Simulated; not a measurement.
# Cs2TlCoF6: bonding charge in real space, part 3 of 3

Aim: see in Cs2TlCoF6 how the density differs from that of free atoms, which states sit where, where a hole goes, where an added electron goes and how compression changes the bonding charge. The geometry is as listed and is not relaxed.

DFT PBE, scalar-relativistic, plane waves, PAW. The steps go on from the part before.

## (7) The cell at 94 % of its volume

Fractional coordinates and the k mesh are kept.

input.yaml

```yaml
crystal:
  lattice:
    - [0.0, 4.497608717, 4.497608717]
    - [4.497608717, 0.0, 4.497608717]
    - [4.497608717, 4.497608717, 0.0]
  atoms:
    - { symbol: Cs, position: [0.25, 0.25, 0.25] }
    - { symbol: Cs, position: [0.75, 0.75, 0.75] }
    - { symbol: Tl, position: [0.5, 0.5, 0.5] }
    - { symbol: Co, position: [0.0, 0.0, 0.0] }
    - { symbol: F, position: [0.206089, 0.206089, 0.793911] }
    - { symbol: F, position: [0.206089, 0.793911, 0.793911] }
    - { symbol: F, position: [0.793911, 0.793911, 0.206089] }
    - { symbol: F, position: [0.206089, 0.793911, 0.206089] }
    - { symbol: F, position: [0.793911, 0.206089, 0.793911] }
    - { symbol: F, position: [0.793911, 0.206089, 0.206089] }
basis:
  ecutwfc: 420
  fft_grid_basis: typed
kpoints:
  mp_grid: { grid: [6, 6, 6] }
hamiltonian:
  xc: pbe
  pseudopotentials: { kind: paw }
scf:
  occupations: { method: gaussian, width: 0.05 }
output:
  forces: true
  stress: true
  eigenvalues: true
  bader: true
  write_density: true
  volumetric_format: npy
  elf: true
```

The run is started by

```
> dft run input.yaml --threads 2 --pin off --max-ram 4096MiB --backend cpu --events-out ev --progress --plain --runs-dir out
```

Output:

```text
Warning: RAYON_NUM_THREADS=2 ignored (pool sized by the plan → 2); use --threads N
Engine: dft, aarch64-unknown-linux-gnu
Pseudopotentials: kind: paw
Pseudopotential: Cs, paw, valence charge 9, recommended cutoff 420 eV (normal), Cs.paw
Pseudopotential: Tl, paw, valence charge 13, recommended cutoff 420 eV (normal), Tl.paw
Pseudopotential: Co, paw, valence charge 17, recommended cutoff 420 eV (normal), Co.paw
Pseudopotential: F, paw, valence charge 7, recommended cutoff 420 eV (normal), F.paw
Functional definition: PBE
  parameter kappa = 0.804
  parameter beta = 0.06672455060314922
  exchange = pbe_x(kappa = kappa, mu = beta*pi^2/3)
  correlation = pbe_c(beta = beta)
Crystal: 10 atoms, lattice volume = 181.960 Å³
Basis set: ecut = 420 eV, 3527 PW (Γ), exchange–correlation on 90×90×90 points (8 copies of the dense FFT grid, shifted against one another)
Bands: 55, of which v1, the nominal top of the filled ones, is band 45 counted from 1 (44 counted from 0)
Symmetry: 48 space group operations
Space group: Fm-3m (ITA 225), of the structure as read, at distance tolerance 5.7e-5 Å
k-points: 16 of 216
Non-local potential: Cs, projectors of the file, l = 0: 3, l = 1: 2, l = 2: 2, l = 3: 2
Non-local potential: Tl, projectors of the file, l = 0: 2, l = 1: 2, l = 2: 2, l = 3: 1
Non-local potential: Co, projectors of the file, l = 0: 3, l = 1: 2, l = 2: 3, l = 3: 1
Non-local potential: F, projectors of the file, l = 0: 2, l = 1: 2, l = 2: 1
PAW form: soft (Blöchl's): semilocal exchange-correlation on the pseudo side does not see the compensation charge
PAW one-centre angular grid: Cs, 194 points (default); XC on 64 Gauss nodes
PAW one-centre angular grid: Tl, 590 points (default); XC on 64 Gauss nodes
PAW one-centre angular grid: Co, 590 points (default); XC on 64 Gauss nodes
PAW one-centre angular grid: F, 110 points (default); XC on 64 Gauss nodes
Initial density: superposition of atomic densities (neutral atoms: chi_scale 0, normalization atom), corrected by the library's trained network
Initial wavefunctions: pseudopotential atomic-orbital guess
Functional: x = pbe(κ = 0.804, μ = 0.2195149727645171), c = pbe(β = 0.06672455060314922)
SCF iter   1: F=—  HF=-32767.858878 eV  |F-HF|=—  |Δ(HF+E_count)|=         —  Δρ=2.22e-3  dr2=2.61e-3  ethr=1.77e-3  ⟨swp⟩=6.6  Hψ=3625  notcnv=0  defer=13
preconditioner: auto → Resta (q_TF=auto, 2.426 Å⁻¹)  ε∞=4.3  [insulator: Δε(μ)=1.461 eV  Ē_g=13.710 eV  σ=0.050 eV  W_gap=1.00  n_scr=58 (ndim 8)  ℏωp=24.9 eV  f_vac=0.055  D(μ)=0.00/eV (n_scr^D=0)  ε∞_Penn≈4.3]
SCF iter   2: F=—  HF=-32767.860664 eV  |F-HF|=—  |Δ(HF+E_count)|=   1.79e-3  Δρ=1.28e-3  dr2=1.07e-3  ethr=2.90e-6  ⟨swp⟩=2.4  Hψ=1875  notcnv=0  defer=37
SCF iter   3: F=—  HF=-32767.861239 eV  |F-HF|=—  |Δ(HF+E_count)|=   5.75e-4  Δρ=1.20e-3  dr2=1.64e-3  ethr=1.19e-6  ⟨swp⟩=2.0  Hψ=1555  notcnv=0  defer=37
SCF iter   4: F=—  HF=-32767.861141 eV  |F-HF|=—  |Δ(HF+E_count)|=   9.79e-5  Δρ=1.29e-4  dr2=1.81e-5  ethr=1.19e-6  ⟨swp⟩=2.0  Hψ=851  notcnv=0  defer=37
SCF iter   5: F=—  HF=-32767.861180 eV  |F-HF|=—  |Δ(HF+E_count)|=   3.85e-5  Δρ=6.50e-5  dr2=6.18e-6  ethr=2.01e-8  ⟨swp⟩=2.0  Hψ=1523  notcnv=0  defer=37
SCF iter   6: F=—  HF=-32767.861180 eV  |F-HF|=—  |Δ(HF+E_count)|=   4.30e-7  Δρ=3.24e-5  dr2=9.94e-7  ethr=6.87e-9  ⟨swp⟩=2.0  Hψ=1437  notcnv=0  defer=37
SCF iter   7: F=-32767.861180 eV  HF=-32767.861180 eV  |F-HF|=1.17e-8  |Δ(HF+E_count)|=   2.15e-7  Δρ=6.37e-6  dr2=7.73e-8  ethr=1.11e-10  ⟨swp⟩=9.4  Hψ=4505  notcnv=0
SCF 1 converged in 7 iterations: F = -32767.861180 eV  dr2 = 7.73e-8
SCF converged after 7 iterations
Free energy (F): -32767.861180 eV
Harris-Foulkes:  -32767.861180 eV  (|F-HF|=1.17e-8)
Internal energy: -32767.861180 eV  (E = F + TS)
E sigma→0 (E₀):  -32767.861180 eV
Fermi energy:    6.747064 eV
--- Per-component energies (eV) ---
  E_band       = -684.016152
  E_kinetic    = 2305.634804
  E_local      = -11013.133930  (includes V_loc(G=0)·N_el)
  E_nonlocal   = 1273.330736
  E_hartree    = 4575.312488
  E_xc         = -1219.158215
  E_vxc        = -1215.971846  (∫ρ·V_xc dr)
  E_paw        = -23008.188492  (= ΣΔE_a)
  E_vpaw       = -1184.525382  (= ΣTr[D̂ρ^β])
  E_aug_tail   = 0.012382  (compensation charges beyond the density's cutoff)
  E_ewald      = -5681.670952
  E_smearing   = -0.000000  (= −TS)
  E_closure    = -0.000000  (closes the sum)
  Σ components = -32767.861180   (vs F -32767.861180, Δ=0.00e0)
--- Forces (eV/Å), atoms counted from 1 ---
  atom   1  Cs    -0.00000000    -0.00000000     0.00000000
  atom   2  Cs    -0.00000000     0.00000000     0.00000000
  atom   3  Tl     0.00000000    -0.00000000     0.00000000
  atom   4  Co     0.00000000     0.00000000     0.00000000
  atom   5  F      0.00000000     0.00000000     0.35082119
  atom   6  F     -0.35082119    -0.00000000    -0.00000000
  atom   7  F      0.00000000     0.00000000    -0.35082119
  atom   8  F     -0.00000000     0.35082119     0.00000000
  atom   9  F      0.00000000    -0.35082119     0.00000000
  atom  10  F      0.35082119     0.00000000     0.00000000
  max |Σ_I F_I| component: 1.66e-16 eV/Å
--- Stress (GPa, compression-positive) ---
        3.335295      -0.000000       0.000000
        0.000000       3.335295       0.000000
       -0.000000       0.000000       3.335295
  P = ⅓ Tr σ = 3.3353 GPa (33.353 kbar)
--- Band table (eV; the first three rows and the last of 16) ---
  k-point 0: bands = ["-88.8604", "-52.1337", "-52.1337", "-52.1337", "-16.8469", "-16.2633", "-16.2633", "-16.2633", "-16.1899", "-16.1899", "-14.0422", "-14.0351", "-4.1633", "-4.1633", "-4.1633", "-4.1516", "-4.1516", "-1.4494", "-1.4494", "-1.4494", "-1.0618", "-1.0618", "-1.0618", "-0.8992", "0.8830", "0.8830", "1.2586", "1.2586", "1.2586", "1.8076", "1.8076", "1.8076", "2.7222", "2.7222", "2.7222", "2.9348", "2.9348", "2.9348", "3.2943", "3.2943", "3.2943", "3.5345", "6.0132", "6.0132", "6.0132", "7.8146", "7.8146", "10.2261", "10.2261", "10.2261", "11.6364", "11.6364", "12.1743", "14.3564", "14.3564"]
  k-point 1: bands = ["-88.8604", "-52.1337", "-52.1337", "-52.1337", "-16.8341", "-16.2741", "-16.2630", "-16.2630", "-16.1906", "-16.1906", "-14.0456", "-14.0407", "-4.1607", "-4.1607", "-4.1562", "-4.1501", "-4.1501", "-1.4098", "-1.4098", "-1.3753", "-1.1150", "-1.0626", "-1.0626", "-0.6746", "0.7791", "0.7791", "1.0389", "1.3583", "1.3583", "1.6785", "1.7489", "1.7489", "2.6422", "2.7195", "2.7195", "2.7359", "2.9367", "2.9367", "3.2779", "3.2779", "3.2786", "3.8925", "5.9995", "6.0102", "6.0102", "7.7190", "7.7190", "10.1756", "10.4191", "10.4191", "11.8426", "11.8426", "12.6551", "14.0563", "14.2110"]
  k-point 2: bands = ["-88.8604", "-52.1337", "-52.1337", "-52.1337", "-16.8067", "-16.2972", "-16.2622", "-16.2622", "-16.1920", "-16.1920", "-14.0538", "-14.0503", "-4.1556", "-4.1556", "-4.1471", "-4.1471", "-4.1433", "-1.3148", "-1.3148", "-1.2276", "-1.0767", "-1.0767", "-1.0238", "-0.3140", "0.5546", "0.6364", "0.6364", "1.3754", "1.4840", "1.4840", "1.6380", "1.6380", "2.3520", "2.7010", "2.7010", "2.7661", "2.9642", "2.9642", "3.2384", "3.2384", "3.2449", "4.2903", "5.9681", "6.0034", "6.0034", "7.5533", "7.5533", "10.2689", "10.7895", "10.7895", "12.4308", "12.4308", "13.4029", "13.8513", "13.9364"]
  k-point 15: bands = ["-88.8604", "-52.1337", "-52.1337", "-52.1337", "-16.7792", "-16.2828", "-16.2755", "-16.2726", "-16.2081", "-16.1899", "-14.0639", "-14.0610", "-4.1726", "-4.1486", "-4.1461", "-4.1442", "-4.1400", "-1.4371", "-1.2090", "-1.1792", "-0.9798", "-0.8559", "-0.7359", "-0.1442", "0.3315", "0.7546", "1.1078", "1.1846", "1.2123", "1.2654", "1.3322", "1.4369", "2.5255", "2.6593", "2.6755", "2.7057", "2.8074", "2.8123", "3.1932", "3.2132", "3.2583", "3.7597", "5.9451", "5.9888", "6.0162", "7.6606", "8.0922", "10.5260", "10.8460", "11.0795", "12.4805", "12.6785", "13.3489", "13.7444", "14.0368"]
--- Bader charges: 10 sites ---
  site symbol  charge [e]  shift [e]
     0     Cs      0.8996     0.0000
     1     Cs      0.8996     0.0000
     2     Tl      0.8983     0.0000
     3     Co      1.5996     0.0090
     4      F     -0.7162     0.0015
     5      F     -0.7162     0.0015
     6      F     -0.7162     0.0015
     7      F     -0.7162     0.0015
     8      F     -0.7162     0.0015
     9      F     -0.7162     0.0015
  estimated error of the sums over rays = 2.1e-4 e
```

Wall time 58 s (2 threads of Arm Neoverse N1, shared host); peak memory 0.57 GiB.

Deformation density at this volume.

Deformation density in a lattice plane of the grid's cell (edges 6.36 and 6.36 Å, at 0.206 of the third edge), which holds F.

Ten even steps from ' ' (-151.38 × 10⁻³ e/Å³) to '@' (370.61 × 10⁻³ e/Å³):
```
::::----------::::::::::::::----------::::::::::
::--==========--::::::::::::----========--::::::
::--==--::##**==--::::::::::::--==**%%::--==::::
::::----  ==**==----::::::::::----==**==  ----::
::::--==++%%==--==--::::::::::::------==@@**==--
::::::--==++++====--::::::::::::::----==**++==--
::::::::----====----::::::::::::::::----====----
::::::::::::--------::::::::::::::::::::--------
::::::::::::::::::::::::::::::::::::::::::::::::
::::::::::::::::::::::::::::::::::::::::::::::::
::::::::::::::::::::::::::::::::::::::::::::::::
::::::::::::::::::::::::::::::::------::::::::::
::::::::::::::::::::::::::::--------------::::::
::::::::::::::::::::::::::::----==========----::
::::::::::::::::::::::::::::----==**==++##==----
::::::::::::::::::::::::::::::--==++%%--****==--
::::::::::::::::::::::::::::::::----++::  ====--
::::::::::::::::::::::::::::::::::::--======----
::::::::::::::::::::::::::::::::::::::::------::
::::::::::::::::::::::::::::::::::::::::::::::::
```
Columns run along the first of these edges and rows up along the second, over one cell in 24 and 20 even steps from the bottom left corner. Atoms in the plane (fractional): F at (0.21, 0.79), F at (0.79, 0.79), F at (0.79, 0.21).

> What does the deformation density say about the bonding?

Co–F (1.85 Å): Δρ is −0.06 e/Å³ at the midpoint, with little build-up between the atoms. F–Tl (2.64 Å): Δρ is −0.02 e/Å³ at the midpoint: little charge gathers at the midpoint. Cs–F (3.20 Å): Δρ is −0.009 e/Å³ at the midpoint, so little bond charge builds up halfway. Outside the cores the largest gain is 0.15 e/Å³, at the edge of the F core regions, and the largest loss 0.11 e/Å³, at the edge of the Co core regions. In all about 0.22 e an atom is rearranged against the free atoms. Bader charges: Cs +0.90, Tl +0.90, Co +1.60 and F −0.72 e.

> Metal or insulator at this level?

It is gapped, with a Kohn–Sham gap of 1.5 eV on the k-point mesh.

## (8) Outcome

What follows sums up all 3 parts.

```
                         quantity                                                                value
                  gap on the mesh                                                              1.34 eV
                         pressure                                                             -0.2 GPa
                    Bader charges                              Cs +0.90, Tl +0.90, Co +1.59, F -0.72 e
      the top of the valence band                                         Co 3d (80 %) and F 2p (15 %)
the bottom of the conduction band                                         Co 3d (65 %) and F 2p (25 %)
                   at 94 % volume  3.3 GPa, gap 1.46 eV, Bader Cs +0.90, Tl +0.90, Co +1.60, F -0.72 e
```

In words: In space (atomic cells sized by Bader volumes, not orbital character) the change of density that the hole brings, screening included, divides as F about 60 %, Co about 15 %, Cs about 15 % and Tl about 15 %; this need not match the band edge's orbital character. In space (atomic cells sized by Bader volumes, not orbital character) the change of density that the added electron brings, screening included, divides as F about 45 %, Tl about 20 %, Cs about 15 % and Co about 15 %; this need not match the band edge's orbital character. Co–F goes from 1.89 to 1.85 Å with the volume, and the deformation density at its midpoint from −0.05 to −0.06 e/Å³. These runs have no spin-orbit coupling; with Tl it would split and shift bands. The final runs have no spin polarisation, so no magnetic state was tried and one may lie lower.

These are semilocal Kohn-Sham gaps, which aren't the measured quantity. In a charged cell the pressure and stress hold a term of the neutralising background, so they aren't those of the solid.
